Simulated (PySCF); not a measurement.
# U-r2SCAN/STO-3G run of GaHF (SMILES [F][GaH])

Aim: the vertical doublet–quartet gap of GaHF at U-r2SCAN/STO-3G, from 2 runs. The job is set up through a Python script.

The calculation is run with PySCF 2.14.0.

34 further runs of the same task are left out: 19 that didn't finish, 15 set aside as unsound or not needed.

## (1) The molecule

GaHF: 3 atoms, total charge 0, spin state doublet. SMILES: `[F][GaH]`. The coordinates come from a PBE0-D4/def2-TZVP relaxation.

Bond lengths: F1–Ga2 1.767 Å, Ga2–H3 1.610 Å. Angles: F1–Ga2–H3 114.1°.

## (2) The energy at U-r2SCAN/STO-3G

File start.xyz:

```xyz
3

F     -1.252000     0.451400    -0.644800
Ga     0.292400     0.469800     0.214100
H      0.948600    -0.985900     0.417400
```

File calc.py:

```python
from pyscf import gto, dft

molecule = gto.M(
    atom='start.xyz',
    max_memory=1860,
    basis='sto-3g',
    spin=1,
    verbose=3,
)

mf = dft.UKS(molecule)
mf.xc = 'r2scan'
mf.conv_tol = 1e-10
mf.grids.level = 5
mf.kernel()
if not mf.converged:
    mf = mf.newton().run(mf.mo_coeff, mf.mo_occ)

e_tot = mf.e_tot
print('Final energy', e_tot)
```

Started as:

```
$ OMP_NUM_THREADS=1 python calc.py
```

The log of the run:

```text
WARN: HOMO -0.435160739992399 >= LUMO -0.435160739992395

converged SCF energy = -2001.24517198449  <S^2> = 0.75286089  2S+1 = 2.0028588
Final energy -2001.245171984494
```

Wall time 11 s (1 thread of Arm Neoverse V2, shared host); peak memory 0.22 GiB.

## (3) The quartet, same level

File run.py:

```python
from pyscf import gto, dft

mol = gto.M(
    atom=[
    ('F', (-1.252000, 0.451400, -0.644800)),
    ('Ga', (0.292400, 0.469800, 0.214100)),
    ('H', (0.948600, -0.985900, 0.417400)),
],
    verbose=4,
    basis='sto-3g',
    spin=3,
    max_memory=1860,
)

calc0 = dft.UKS(mol, xc='r2scan')
calc0.conv_tol = 1e-10
calc0.grids.level = 5
calc0.kernel()
if not calc0.converged:
    calc0 = calc0.newton().run(calc0.mo_coeff, calc0.mo_occ)

e_final = calc0.e_tot
print(f'total energy: {e_final:.8f} hartree')
```

Started as:

```
$ OMP_NUM_THREADS=1 python run.py
```

The log of the run:

```text
PySCF version 2.14.0

[INPUT] num. atoms = 3
[INPUT] num. electrons = 41
[INPUT] charge = 0
[INPUT] spin (= nelec alpha-beta = 2S) = 3
[INPUT] symmetry False subgroup None
[INPUT] Mole.unit = angstrom
[INPUT] Symbol           X                Y                Z      unit          X                Y                Z       unit  Magmom
[INPUT]  1 F     -1.252000000000   0.451400000000  -0.644800000000 AA   -2.365937107955   0.853022372629  -1.218495405120 Bohr   0.0
[INPUT]  2 Ga     0.292400000000   0.469800000000   0.214100000000 AA    0.552555918823   0.887793333321   0.404590363269 Bohr   0.0
[INPUT]  3 H      0.948600000000  -0.985900000000   0.417400000000 AA    1.792594201762  -1.863080986209   0.788771684393 Bohr   0.0

nuclear repulsion = 95.4131372771921
number of shells = 12
number of NR pGTOs = 72
number of NR cGTOs = 24
basis = sto-3g
ecp = {}

******** <class 'pyscf.dft.uks.UKS'> ********
method = UKS
initial guess = minao
damping factor = 0
level_shift factor = 0
DIIS = <class 'pyscf.scf.diis.CDIIS'>
diis_start_cycle = 1
diis_space = 8
diis_damp = 0
SCF conv_tol = 1e-10
SCF conv_tol_grad = None
SCF max_cycles = 50
direct_scf = True
direct_scf_tol = 1e-13
number electrons alpha = 22  beta = 19
XC library pyscf.dft.libxc version 7.0.0
    S. Lehtola, C. Steigemann, M. J.T. Oliveira, and M. A.L. Marques.,  SoftwareX 7, 1–5 (2018)
XC functionals = r2scan
    J. W. Furness, A. D. Kaplan, J. Ning, J. P. Perdew, and J. Sun.,  J. Phys. Chem. Lett. 11, 8208-8215 (2020)
    J. W. Furness, A. D. Kaplan, J. Ning, J. P. Perdew, and J. Sun.,  J. Phys. Chem. Lett. 11, 9248-9248 (2020)
    J. W. Furness, A. D. Kaplan, J. Ning, J. P. Perdew, and J. Sun.,  J. Phys. Chem. Lett. 11, 8208-8215 (2020)
    J. W. Furness, A. D. Kaplan, J. Ning, J. P. Perdew, and J. Sun.,  J. Phys. Chem. Lett. 11, 9248-9248 (2020)
radial grids:
    Treutler-Ahlrichs [JCP 102, 346 (1995); DOI:10.1063/1.469408] (M4) radial grids

[... 12 lines left out ...]
[... the frontier-level lines of each cycle are left out ...]
[... 5 lines left out ...]
[... 5 lines left out ...]
[... 5 lines left out ...]
[... 5 lines left out ...]
[... 5 lines left out ...]
[... 5 lines left out ...]
[... 5 lines left out ...]
[... 5 lines left out ...]
[... 5 lines left out ...]
[... 5 lines left out ...]
[... 5 lines left out ...]
[... 5 lines left out ...]
[... 5 lines left out ...]
[... 5 lines left out ...]

cycle= 15 E= -2001.18620306764  delta_E= -7.41e-06  |g|= 0.000211  |ddm|= 0.0421


cycle= 16 E= -2001.18620384647  delta_E= -7.79e-07  |g|= 0.000149  |ddm|= 0.00867


cycle= 17 E= -2001.18620404492  delta_E= -1.98e-07  |g|= 8.79e-05  |ddm|= 0.00267


cycle= 18 E= -2001.18620420427  delta_E= -1.59e-07  |g|= 0.000138  |ddm|= 0.0057


cycle= 19 E= -2001.18620424055  delta_E= -3.63e-08  |g|= 5.46e-05  |ddm|= 0.00228


cycle= 20 E= -2001.18620424294  delta_E= -2.39e-09  |g|= 2.35e-05  |ddm|= 0.000464


cycle= 21 E= -2001.18620424406  delta_E= -1.12e-09  |g|= 2.55e-06  |ddm|= 0.000162


cycle= 22 E= -2001.18620424413  delta_E= -6.96e-11  |g|= 3.05e-06  |ddm|= 5.77e-05


Extra cycle  E= -2001.18620424401  delta_E= 1.22e-10  |g|= 1.39e-05  |ddm|= 3.98e-05
converged SCF energy = -2001.18620424401  <S^2> = 3.7509987  2S+1 = 4.0004993
total energy: -2001.18620424 hartree
```

Run time: 11 s. Hardware: 1 thread of Arm Neoverse V2, shared host; peak memory 0.22 GiB.

## (4) What came out

Level: U-r2SCAN/STO-3G.

| quantity | value |
| --- | --- |
| doublet: total energy | -2001.24517 Eh |
| doublet: dipole moment | 1.42 D |
| doublet: HOMO energy (highest over α and β) | -2.26 eV |
| doublet: LUMO energy (lowest over α and β) | -1.50 eV |
| doublet: ⟨S²⟩ | 0.753 |
| quartet: total energy | -2001.18620 Eh |
| quartet: dipole moment | 0.39 D |
| quartet: HOMO energy (highest over α and β) | -2.02 eV |
| quartet: ⟨S²⟩ | 3.751 |
| vertical energy of the quartet above the doublet | 1.605 eV |

**Reading.** At this shape the quartet lies 1.60 eV (155 kJ/mol) above the doublet. In a minimal basis such a difference can be off by several eV, whatever the method. Mulliken charges (quartet) run from -0.09 on F1 to +0.08 on Ga2; they depend strongly on the basis.
